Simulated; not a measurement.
# ScGa3 (AuCu3 type): from the first guess to the electronic structure

Aim: bring ScGa3 (AuCu3 type) to zero pressure, then compute its bands, density of states and charges.

Computed with an electronic-structure code (DFT PBE, scalar-relativistic, plane waves, PAW, unless a step's input says otherwise).

**The experiment to reproduce.**

From “Type-I superconductivity in ScGa3 and LuGa3 single crystals”, 2012, arxiv:1205.6836, for a powder of ScGa3: lattice constant a 4.0919 Å.

How close the calculation comes is told below.

## 1. The system as given

The structure is cubic, space group Pm-3m (No. 221). Conventional cell: a = 4.109 Å, b = 4.109 Å, c = 4.109 Å, α = 90.00°, β = 90.00°, γ = 90.00°. Around Sc (site symmetry m-3m) lie 12 Ga at 2.91 Å. Ga (site symmetry 4/mmm) has 4 Sc at 2.91 Å and 8 Ga at 2.91 Å in its first shell of neighbours.

Coordinates:

```cif
data_structure
_symmetry_space_group_name_H-M 'Pm-3m'
_symmetry_Int_Tables_number 221
_cell_length_a 4.1086
_cell_length_b 4.1086
_cell_length_c 4.1086
_cell_angle_alpha 90.000
_cell_angle_beta 90.000
_cell_angle_gamma 90.000
_cell_volume 69.36
loop_
_atom_site_label
_atom_site_type_symbol
_atom_site_symmetry_multiplicity
_atom_site_Wyckoff_symbol
_atom_site_fract_x
_atom_site_fract_y
_atom_site_fract_z
_atom_site_occupancy
Sc1 Sc 1 a 0.00000 0.00000 0.00000 1
Ga1 Ga 3 c 0.00000 0.50000 0.50000 1
```

## 2. At the starting volume

Contents of input.yaml:

```yaml
crystal:
  lattice:
    - [4.1086056012, 0.0, 0.0]
    - [0.0, 4.1086056012, 0.0]
    - [0.0, 0.0, 4.1086056012]
  atoms:
    - { symbol: Sc, position: [0.0, 0.0, 0.0] }
    - { symbol: Ga, position: [0.0, 0.5, 0.5] }
    - { symbol: Ga, position: [0.5, 0.5, 0.0] }
    - { symbol: Ga, position: [0.5, 0.0, 0.5] }
basis:
  ecutwfc: 420
  ecutrho_ratio: 4
kpoints:
  mp_grid: { grid: [8, 8, 8] }
hamiltonian:
  xc: pbe
scf:
  occupations: { method: gaussian, width: 0.05 }
output:
  forces: true
  stress: true
  eigenvalues: true
```

Command:

```bash
> dft run input.yaml --threads 4 --pin off --max-ram 7168MiB --backend cpu --events-out ev --progress --plain --runs-dir out
```

The log of the run (excerpt; [...] marks lines left out):

```text
Warning: RAYON_NUM_THREADS=4 ignored (pool sized by the plan → 4); use --threads N
[...]
Pseudopotentials: kind: paw
Pseudopotential: Sc, paw, valence charge 11, recommended cutoff 420 eV (normal), Sc.paw
Pseudopotential: Ga, paw, valence charge 13, recommended cutoff 420 eV (normal), Ga.paw
Functional definition: PBE
[...]
Crystal: 4 atoms, lattice volume = 69.356 Å³
Basis set: ecut = 420 eV, 1357 PW (Γ), exchange–correlation on 60×60×60 points (8 copies of the dense FFT grid, shifted against one another)
Bands: 30, of which v1, the nominal top of the filled ones, is band 25 counted from 1 (24 counted from 0)
Symmetry: 48 space group operations
Space group: Pm-3m (ITA 221), of the structure as read, at distance tolerance 4.1e-5 Å
k-points: 35 of 512
[...]
SCF iter   1: F=—  HF=-13486.864110 eV  |F-HF|=—  |Δ(HF+E_count)|=         —  Δρ=2.53e-3  dr2=1.18e-2  ethr=1.77e-3  ⟨swp⟩=5.7  Hψ=4221  notcnv=0
[...]
SCF iter   7: F=-13486.860931 eV  HF=-13486.860931 eV  |F-HF|=5.20e-10  |Δ(HF+E_count)|=   6.28e-8  Δρ=2.54e-6  dr2=3.53e-9  ethr=2.00e-10  ⟨swp⟩=6.0  Hψ=3510  notcnv=0
[...]
SCF converged after 7 iterations
Free energy (F): -13486.860931 eV
[...]
E sigma→0 (E₀):  -13486.860541 eV
Entropy (-TS):   -0.000781 eV (-0.195 meV/atom)
Fermi energy:    11.728627 eV
[...]
--- Forces (eV/Å), atoms counted from 1 ---
  atom   1  Sc    -0.00000000    -0.00000000     0.00000000
  atom   2  Ga     0.00000000    -0.00000000     0.00000000
  atom   3  Ga     0.00000000    -0.00000000     0.00000000
  atom   4  Ga    -0.00000000    -0.00000000    -0.00000000
[...]
--- Stress (GPa, compression-positive) ---
        0.857835       0.000000       0.000000
        0.000000       0.857835       0.000000
        0.000000       0.000000       0.857835
  P = ⅓ Tr σ = 0.8578 GPa (8.578 kbar)
--- Band table (eV; the first three rows and the last of 35) ---
[...]
```

Wall time 1.1 s (4 threads of Arm Neoverse V2, shared host); peak memory 0.4 GiB.

This gives: volume 17.339 Å³/atom, pressure 0.86 GPa, metallic.

## 3. Stepping to 17.438 Å³/atom

input.yaml: that of step 2 with these lines changed.

```diff
@@ -2,5 +2,5 @@
   lattice:
-    - [4.1086056012, 0.0, 0.0]
-    - [0.0, 4.1086056012, 0.0]
-    - [0.0, 0.0, 4.1086056012]
+    - [4.116422951, 0.0, 0.0]
+    - [0.0, 4.116422951, 0.0]
+    - [0.0, 0.0, 4.116422951]
   atoms:
```

Command:

```bash
> dft run input.yaml --threads 4 --pin off --max-ram 7168MiB --backend cpu --events-out ev --progress --plain --runs-dir out
```

The log of the run (excerpt; [...] marks lines left out):

```text
Warning: RAYON_NUM_THREADS=4 ignored (pool sized by the plan → 4); use --threads N
[...]
[... 4 set-up lines as earlier in the session ...]
[...]
Crystal: 4 atoms, lattice volume = 69.753 Å³
Basis set: ecut = 420 eV, 1357 PW (Γ), exchange–correlation on 60×60×60 points (8 copies of the dense FFT grid, shifted against one another)
Bands: 30, of which v1, the nominal top of the filled ones, is band 25 counted from 1 (24 counted from 0)
[... 2 set-up lines as earlier in the session ...]
k-points: 35 of 512
[...]
SCF iter   1: F=—  HF=-13486.865745 eV  |F-HF|=—  |Δ(HF+E_count)|=         —  Δρ=2.49e-3  dr2=1.14e-2  ethr=1.77e-3  ⟨swp⟩=5.7  Hψ=4259  notcnv=0
[...]
SCF iter   7: F=-13486.862490 eV  HF=-13486.862490 eV  |F-HF|=3.76e-9  |Δ(HF+E_count)|=   6.55e-8  Δρ=3.42e-6  dr2=5.48e-9  ethr=2.00e-10  ⟨swp⟩=6.3  Hψ=3586  notcnv=0
[...]
SCF converged after 7 iterations
Free energy (F): -13486.862490 eV
[...]
E sigma→0 (E₀):  -13486.862093 eV
Entropy (-TS):   -0.000793 eV (-0.198 meV/atom)
Fermi energy:    11.640246 eV
[...]
--- Forces (eV/Å), atoms counted from 1 ---
  atom   1  Sc    -0.00000000    -0.00000000     0.00000000
  atom   2  Ga     0.00000000    -0.00000000    -0.00000000
  atom   3  Ga     0.00000000    -0.00000000     0.00000000
  atom   4  Ga     0.00000000    -0.00000000    -0.00000000
[...]
--- Stress (GPa, compression-positive) ---
        0.416348       0.000000       0.000000
        0.000000       0.416348       0.000000
        0.000000       0.000000       0.416348
  P = ⅓ Tr σ = 0.4163 GPa (4.163 kbar)
--- Band table (eV; the first three rows and the last of 35) ---
[...]
```

Run time: 1.1 s. Hardware: 4 threads of Arm Neoverse V2, shared host; peak memory 0.4 GiB.

Read off: volume 17.438 Å³/atom, pressure 0.42 GPa, no gap.

## 4. Volume 17.535 Å³/atom

input.yaml: that of step 3 with these lines changed.

```diff
@@ -2,5 +2,5 @@
   lattice:
-    - [4.116422951, 0.0, 0.0]
-    - [0.0, 4.116422951, 0.0]
-    - [0.0, 0.0, 4.116422951]
+    - [4.1239977803, 0.0, 0.0]
+    - [0.0, 4.1239977803, 0.0]
+    - [0.0, 0.0, 4.1239977803]
   atoms:
```

Command:

```bash
> dft run input.yaml --threads 4 --pin off --max-ram 7168MiB --backend cpu --events-out ev --progress --plain --runs-dir out
```

The log of the run (excerpt; [...] marks lines left out):

```text
Warning: RAYON_NUM_THREADS=4 ignored (pool sized by the plan → 4); use --threads N
[...]
[... 4 set-up lines as earlier in the session ...]
[...]
Crystal: 4 atoms, lattice volume = 70.138 Å³
Basis set: ecut = 420 eV, 1357 PW (Γ), exchange–correlation on 60×60×60 points (8 copies of the dense FFT grid, shifted against one another)
Bands: 30, of which v1, the nominal top of the filled ones, is band 25 counted from 1 (24 counted from 0)
[... 2 set-up lines as earlier in the session ...]
k-points: 35 of 512
[...]
SCF iter   1: F=—  HF=-13486.866094 eV  |F-HF|=—  |Δ(HF+E_count)|=         —  Δρ=2.44e-3  dr2=1.10e-2  ethr=1.77e-3  ⟨swp⟩=5.8  Hψ=4245  notcnv=0
[...]
SCF iter   7: F=-13486.862999 eV  HF=-13486.862999 eV  |F-HF|=1.38e-9  |Δ(HF+E_count)|=   6.29e-8  Δρ=2.95e-6  dr2=4.21e-9  ethr=2.00e-10  ⟨swp⟩=6.3  Hψ=3558  notcnv=0
[...]
SCF converged after 7 iterations
Free energy (F): -13486.862999 eV
[...]
E sigma→0 (E₀):  -13486.862604 eV
Entropy (-TS):   -0.000791 eV (-0.198 meV/atom)
Fermi energy:    11.556650 eV
[...]
--- Forces (eV/Å), atoms counted from 1 ---
  atom   1  Sc    -0.00000000     0.00000000     0.00000000
  atom   2  Ga     0.00000000     0.00000000     0.00000000
  atom   3  Ga     0.00000000    -0.00000000     0.00000000
  atom   4  Ga     0.00000000    -0.00000000    -0.00000000
[...]
--- Stress (GPa, compression-positive) ---
       -0.002419       0.000000       0.000000
        0.000000      -0.002419       0.000000
       -0.000000       0.000000      -0.002419
  P = ⅓ Tr σ = -0.0024 GPa (-0.024 kbar)
--- Band table (eV; the first three rows and the last of 35) ---
[...]
```

It took 1.1 s on 4 threads of Arm Neoverse V2, shared host; peak memory 0.4 GiB.

In short: volume 17.535 Å³/atom, pressure 0.00 GPa, a metal on this mesh.

## 5. The way to zero pressure

```
step  level   mesh  relaxed  volume (Å³/atom)  pressure (GPa)
   2    PBE  8×8×8  nothing            17.339            0.86
   3    PBE  8×8×8  nothing            17.438            0.42
   4    PBE  8×8×8  nothing            17.535            0.00
```

The cell before and after:

| cell as typed | before | after | change |
| --- | --- | --- | --- |
| a (Å) | 4.109 | 4.124 | +0.4 % |
| b (Å) | 4.109 | 4.124 | +0.4 % |
| c (Å) | 4.109 | 4.124 | +0.4 % |
| volume (Å³/atom) | 17.339 | 17.535 | +1.1 % |
| shortest distance (Å) | 2.905 | 2.916 | +0.4 % |
| space group | Pm-3m | Pm-3m | same |

## 6. A single point with the electronic structure

input.yaml: that of step 4 with these lines changed.

```diff
@@ -15,2 +15,7 @@
   mp_grid: { grid: [8, 8, 8] }
+  band_path:
+    path:
+      - [[0.0, 0.0, 0.0], [0.0, 0.5, 0.0], [0.5, 0.5, 0.0], [0.0, 0.0, 0.0], [0.5, 0.5, 0.5], [0.0, 0.5, 0.0]]
+      - [[0.5, 0.5, 0.5], [0.5, 0.5, 0.0]]
+    npoints: 14
 hamiltonian:
@@ -19,2 +24,3 @@
   occupations: { method: gaussian, width: 0.05 }
+  n_extra_bands: 20
 output:
@@ -23 +29,8 @@
   eigenvalues: true
+  populations: true
+  dos: { projected: true, de: 0.02, nscf_kmesh: { grid: [12, 12, 12] } }
+  bader: true
+  write_density: true
+  write_potential: true
+  elf: true
+  volumetric_format: npy
```

Command:

```bash
> dft run input.yaml --threads 4 --pin off --max-ram 7168MiB --backend cpu --events-out ev --progress --plain --runs-dir out
```

The log of the run:

```text
Warning: RAYON_NUM_THREADS=4 ignored (pool sized by the plan → 4); use --threads N
scf.n_extra_bands = 20 over 25 filled bands (N_el = 50.0): the run solves 45 bands
Engine: dft, aarch64-unknown-linux-gnu
[... 4 set-up lines as earlier in the session ...]
  parameter kappa = 0.804
  parameter beta = 0.06672455060314922
  exchange = pbe_x(kappa = kappa, mu = beta*pi^2/3)
  correlation = pbe_c(beta = beta)
Crystal: 4 atoms, lattice volume = 70.138 Å³
Basis set: ecut = 420 eV, 1357 PW (Γ), exchange–correlation on 60×60×60 points (8 copies of the dense FFT grid, shifted against one another)
Bands: 45, of which v1, the nominal top of the filled ones, is band 25 counted from 1 (24 counted from 0)
[... 2 set-up lines as earlier in the session ...]
k-points: 35 of 512
Non-local potential: Sc, projectors of the file, l = 0: 3, l = 1: 2, l = 2: 3, l = 3: 1
Non-local potential: Ga, projectors of the file, l = 0: 2, l = 1: 2, l = 2: 3, l = 3: 1
PAW form: soft (Blöchl's): semilocal exchange-correlation on the pseudo side does not see the compensation charge
PAW one-centre angular grid: Sc, 590 points (default); XC on 64 Gauss nodes
PAW one-centre angular grid: Ga, 590 points (default); XC on 64 Gauss nodes
Initial density: superposition of atomic densities (neutral atoms: chi_scale 0, normalization atom), corrected by the library's trained network
Initial wavefunctions: pseudopotential atomic-orbital guess
Functional: x = pbe(κ = 0.804, μ = 0.2195149727645171), c = pbe(β = 0.06672455060314922)
SCF iter   1: F=—  HF=-13486.866798 eV  |F-HF|=—  |Δ(HF+E_count)|=         —  Δρ=2.48e-3  dr2=1.10e-2  ethr=1.77e-3  ⟨swp⟩=5.3  Hψ=6418  notcnv=0  defer=183
preconditioner: auto → Resta (q_TF=auto, 2.579 Å⁻¹)  ε∞=2.9  [insulator: Δε(μ)=0.144 eV  Ē_g=22.084 eV  σ=0.050 eV  W_gap=0.81  n_scr=18 (ndim 8)  ℏωp=30.7 eV  f_vac=0.000  D(μ)=0.61/eV (n_scr^D=0)  ε∞_Penn≈2.9]
SCF iter   2: F=—  HF=-13486.863801 eV  |F-HF|=—  |Δ(HF+E_count)|=   3.00e-3  Δρ=1.34e-3  dr2=3.16e-3  ethr=2.20e-5  ⟨swp⟩=1.1  Hψ=1858  notcnv=0  defer=280
SCF iter   3: F=—  HF=-13486.863219 eV  |F-HF|=—  |Δ(HF+E_count)|=   5.82e-4  Δρ=5.34e-4  dr2=1.37e-4  ethr=6.33e-6  ⟨swp⟩=2.1  Hψ=1753  notcnv=0  defer=280
SCF iter   4: F=—  HF=-13486.863040 eV  |F-HF|=—  |Δ(HF+E_count)|=   1.79e-4  Δρ=1.45e-4  dr2=1.27e-5  ethr=2.75e-7  ⟨swp⟩=2.0  Hψ=1818  notcnv=0  defer=280
SCF iter   5: F=—  HF=-13486.863000 eV  |F-HF|=—  |Δ(HF+E_count)|=   4.03e-5  Δρ=5.25e-5  dr2=1.02e-6  ethr=2.54e-8  ⟨swp⟩=2.0  Hψ=1831  notcnv=0  defer=280
SCF iter   6: F=-13486.862999 eV  HF=-13486.862999 eV  |F-HF|=3.60e-8  |Δ(HF+E_count)|=   6.79e-7  Δρ=7.33e-6  dr2=2.31e-8  ethr=2.00e-10  ⟨swp⟩=12.1  Hψ=11432  notcnv=0
SCF 1 converged in 6 iterations: F = -13486.862999 eV  dr2 = 2.31e-8
NSCF: frozen V_eff on 86 k-points
NSCF: frozen V_eff on 84 k-points
SCF converged after 6 iterations
Free energy (F): -13486.862999 eV
Harris-Foulkes:  -13486.862999 eV  (|F-HF|=3.60e-8)
Internal energy: -13486.862208 eV  (E = F + TS)
E sigma→0 (E₀):  -13486.862604 eV
Entropy (-TS):   -0.000791 eV (-0.198 meV/atom)
Fermi energy:    11.556664 eV
--- Per-component energies (eV) ---
  E_band       = -182.964321
  E_kinetic    = 610.549146
  E_local      = -5908.709778  (includes V_loc(G=0)·N_el)
  E_nonlocal   = 1351.129740
  E_hartree    = 2704.883025
  E_xc         = -314.720757
  E_vxc        = -307.030526  (∫ρ·V_xc dr)
  E_paw        = -6915.423735  (= ΣΔE_a)
  E_vpaw       = -1338.681605  (= ΣTr[D̂ρ^β])
  E_aug_tail   = -0.000383  (compensation charges beyond the density's cutoff)
  E_ewald      = -5014.569466
  E_smearing   = -0.000791  (= −TS)
  E_closure    = 0.000000  (closes the sum)
  Σ components = -13486.862999   (vs F -13486.862999, Δ=0.00e0)
--- Forces (eV/Å), atoms counted from 1 ---
  atom   1  Sc    -0.00000000     0.00000000     0.00000000
  atom   2  Ga     0.00000000    -0.00000000     0.00000000
  atom   3  Ga     0.00000000    -0.00000000    -0.00000000
  atom   4  Ga     0.00000000    -0.00000000     0.00000000
  max |Σ_I F_I| component: 7.64e-29 eV/Å
--- Stress (GPa, compression-positive) ---
       -0.002560       0.000000       0.000000
        0.000000      -0.002560       0.000000
       -0.000000       0.000000      -0.002560
  P = ⅓ Tr σ = -0.0026 GPa (-0.026 kbar)
--- Band table (eV; the first three rows and the last of 35) ---
  k-point 0: bands = ["-37.8419", "-16.5103", "-16.5103", "-16.5103", "-3.4962", "-3.4722", "-3.4722", "-3.4722", "-3.3431", "-3.3431", "-3.2164", "-3.2164", "-3.2164", "-3.1634", "-3.1634", "-3.0481", "-3.0418", "-3.0418", "-3.0418", "0.7878", "8.4182", "8.4182", "9.6659", "9.6659", "9.6659", "13.2532", "13.2532", "13.2532", "14.5756", "14.9327", "14.9327", "16.4818", "16.4818", "16.4818", "19.6264", "19.6264", "19.6264", "22.5139", "22.5139", "22.5139", "22.8607", "22.8607", "26.2021", "27.2560", "28.4381"]
  k-point 1: bands = ["-37.8417", "-16.5145", "-16.5102", "-16.5102", "-3.4838", "-3.4686", "-3.4582", "-3.4582", "-3.3389", "-3.3316", "-3.2198", "-3.2155", "-3.2155", "-3.1718", "-3.1631", "-3.0594", "-3.0594", "-3.0560", "-3.0418", "0.9299", "7.3496", "8.5371", "9.7146", "9.7146", "10.5001", "13.1434", "13.1434", "13.2677", "14.0512", "14.8251", "15.3471", "16.6390", "16.6390", "17.1161", "18.8437", "19.0553", "19.0553", "22.4039", "23.0665", "23.3704", "23.5352", "23.5352", "26.8557", "26.9842", "27.2617"]
  k-point 2: bands = ["-37.8413", "-16.5247", "-16.5098", "-16.5098", "-3.4595", "-3.4503", "-3.4177", "-3.4177", "-3.3284", "-3.3007", "-3.2283", "-3.2141", "-3.2141", "-3.1966", "-3.1629", "-3.1073", "-3.1073", "-3.0779", "-3.0418", "1.3509", "5.8357", "8.8953", "9.8283", "9.8283", "11.5218", "12.6945", "12.9828", "12.9828", "13.3032", "14.8945", "16.4730", "16.4730", "16.7188", "17.7087", "17.7795", "18.8852", "18.8852", "22.1428", "23.0302", "24.8365", "25.2979", "25.2979", "25.7698", "25.7698", "26.5783"]
  k-point 34: bands = ["-37.8388", "-16.5301", "-16.5301", "-16.5301", "-3.3998", "-3.3998", "-3.3998", "-3.3885", "-3.3216", "-3.3216", "-3.3216", "-3.2167", "-3.2167", "-3.2167", "-3.1760", "-3.1760", "-3.0582", "-3.0582", "-3.0582", "5.9730", "5.9730", "5.9730", "7.1906", "8.5619", "8.5619", "8.5619", "13.8123", "14.0279", "14.0279", "15.1071", "15.1071", "15.1071", "21.8239", "21.8239", "21.8239", "22.0564", "22.0564", "25.8829", "25.8829", "25.8829", "26.2478", "26.2478", "26.2478", "26.2622", "26.8480"]
--- Löwdin populations: 4 sites ---
  site symbol       q [e]
     0     Sc     10.3143
     1     Ga     13.2054
     2     Ga     13.2054
     3     Ga     13.2054
  spilling = 0.001388 (of n_electrons = 50.000000)
--- Bader charges: 4 sites ---
  site symbol  charge [e]  shift [e]
     0     Sc      1.3217     0.0001
     1     Ga     -0.4406     0.0000
     2     Ga     -0.4406     0.0000
     3     Ga     -0.4406     0.0000
  estimated error of the sums over rays = 1.7e-4 e
```

Run time: 8.2 s. Hardware: 4 threads of Arm Neoverse V2, shared host; peak memory 0.47 GiB.

Read off: volume 17.535 Å³/atom, pressure 0.00 GPa, metallic.

Levels next to the Fermi level at the named points, in eV from the Fermi level:

```csv
point,filled,empty
Γ,-1.89 -1.89 -1.89,1.70 1.70 1.70
X,-1.59 -1.30 -1.13,1.46 1.46 1.80
M,-4.26 -0.40 -0.40,1.38 2.03 2.22
R,-3.00 -3.00 -3.00,2.26 2.47 2.47
```

Bands that cross the Fermi level on the path (counted from 0), with the number of crossings: 24: 8, 25: 3.

States per cell in windows of 1 eV (zero at the Fermi level), total and by projection:

| from | to | total | Ga 4p | Sc 3d | Ga 4s |
| --- | --- | --- | --- | --- | --- |
| -7 | -6 | 1.19 | 0.47 | 0.07 | 0.59 |
| -6 | -5 | 1.22 | 0.40 | 0.14 | 0.65 |
| -5 | -4 | 0.82 | 0.30 | 0.12 | 0.38 |
| -4 | -3 | 1.13 | 0.66 | 0.15 | 0.26 |
| -3 | -2 | 1.64 | 1.15 | 0.27 | 0.16 |
| -2 | -1 | 2.27 | 1.37 | 0.71 | 0.14 |
| -1 | 0 | 1.52 | 0.69 | 0.60 | 0.18 |
| 0 | 1 | 1.70 | 0.71 | 0.59 | 0.32 |
| 1 | 2 | 2.42 | 0.70 | 1.34 | 0.24 |
| 2 | 3 | 4.27 | 0.66 | 2.90 | 0.41 |
| 3 | 4 | 3.15 | 0.90 | 1.37 | 0.58 |
| 4 | 5 | 1.97 | 0.92 | 0.48 | 0.23 |
| 5 | 6 | 2.27 | 1.28 | 0.35 | 0.19 |

Below -7 eV the file holds 2.0 more states, down to its end at -10 eV.

The projection uses the shells of the potentials' files: it has no valence p orbitals on Sc, so such weight is missing from the shares.

Density in a lattice plane of the grid's cell (edges 4.12 and 4.12 Å, at 0.000 of the third edge), which holds Sc and Ga.

Ten even steps from '0' (0.11 e/Å³) to '9' (42.06 e/Å³):
```
111000000000000000000011
110000000000000000000001
000000000000000000000000
000000000000000000000000
000000000000000000000000
000000000000000000000000
000000000000000000000000
000000000001210000000000
000000000025652000000000
000000000037973000000000
000000000025652000000000
000000000001210000000000
000000000000000000000000
000000000000000000000000
000000000000000000000000
000000000000000000000000
000000000000000000000000
110000000000000000000001
111000000000000000000011
111000000000000000000011
```
Columns run along the first of these edges and rows up along the second, over one cell in 24 and 20 even steps from the bottom left corner. Atoms in the plane (fractional): Sc at (0.00, 0.00), Ga at (0.50, 0.50).

ELF in the same plane.

Values, 12 rows by 12 columns:
```
0.46 0.68 0.58 0.11 0.13 0.29 0.35 0.29 0.13 0.11 0.58 0.68
0.66 0.58 0.26 0.11 0.29 0.41 0.43 0.41 0.29 0.11 0.26 0.58
0.15 0.11 0.11 0.28 0.41 0.36 0.33 0.36 0.41 0.28 0.11 0.11
0.08 0.13 0.29 0.41 0.33 0.28 0.21 0.28 0.33 0.41 0.29 0.13
0.22 0.29 0.41 0.36 0.28 0.10 0.03 0.10 0.28 0.36 0.41 0.29
0.30 0.35 0.43 0.33 0.21 0.03 0.23 0.03 0.21 0.33 0.43 0.35
0.22 0.29 0.41 0.36 0.28 0.10 0.03 0.10 0.28 0.36 0.41 0.29
0.08 0.13 0.29 0.41 0.33 0.28 0.21 0.28 0.33 0.41 0.29 0.13
0.15 0.11 0.11 0.28 0.41 0.36 0.33 0.36 0.41 0.28 0.11 0.11
0.66 0.58 0.26 0.11 0.29 0.41 0.43 0.41 0.29 0.11 0.26 0.58
0.46 0.68 0.58 0.11 0.13 0.29 0.35 0.29 0.13 0.11 0.58 0.68
0.00 0.46 0.66 0.15 0.08 0.22 0.30 0.22 0.08 0.15 0.66 0.46
```
Columns run along the first of these edges and rows up along the second, over one cell in 12 and 12 even steps from the bottom left corner. Atoms in the plane (fractional): Sc at (0.00, 0.00), Ga at (0.50, 0.50).

Both are smooth fields of the valence electrons: close to the nuclei they are not physical.

Maxima of ELF outside the ion cores: 0.46 on the Ga–Ga line, 1.4 Å from Ga.

## 7. What came out

```
                     quantity                                                                      value
                  space group                                                            Pm-3m (No. 221)
            conventional cell  a = 4.124 Å, b = 4.124 Å, c = 4.124 Å, α = 90.00°, β = 90.00°, γ = 90.00°
                       volume                                                             17.535 Å³/atom
                     pressure                                                                   0.00 GPa
                          gap                                                               none (metal)
    states at the Fermi level                                                        1.8 per eV per cell
                Bader charges                                                       Sc +1.32; Ga -0.44 e
highest ELF outside the cores                                                  0.46, about 1.4 Å from Ga
```

In words: Over the 3 runs shown the cell moved from 17.34 to 17.53 Å³/atom, a change of +1.1 %, where the pressure is zero within 0.01 GPa. It comes out metallic; the largest share of the states at the Fermi level is Ga 4p (43 % of the projected weight, then Sc 3d with 35 %). Sc gives up the most charge, +1.32 e by Bader's partition. Measured lattice constant a of ScGa3: 4.0919 Å (powder; “Type-I superconductivity in ScGa3 and LuGa3 single crystals”, 2012, arxiv:1205.6836). This calculation gives 4.124 Å (+0.8 %). The calculation is for 0 K without zero-point motion.
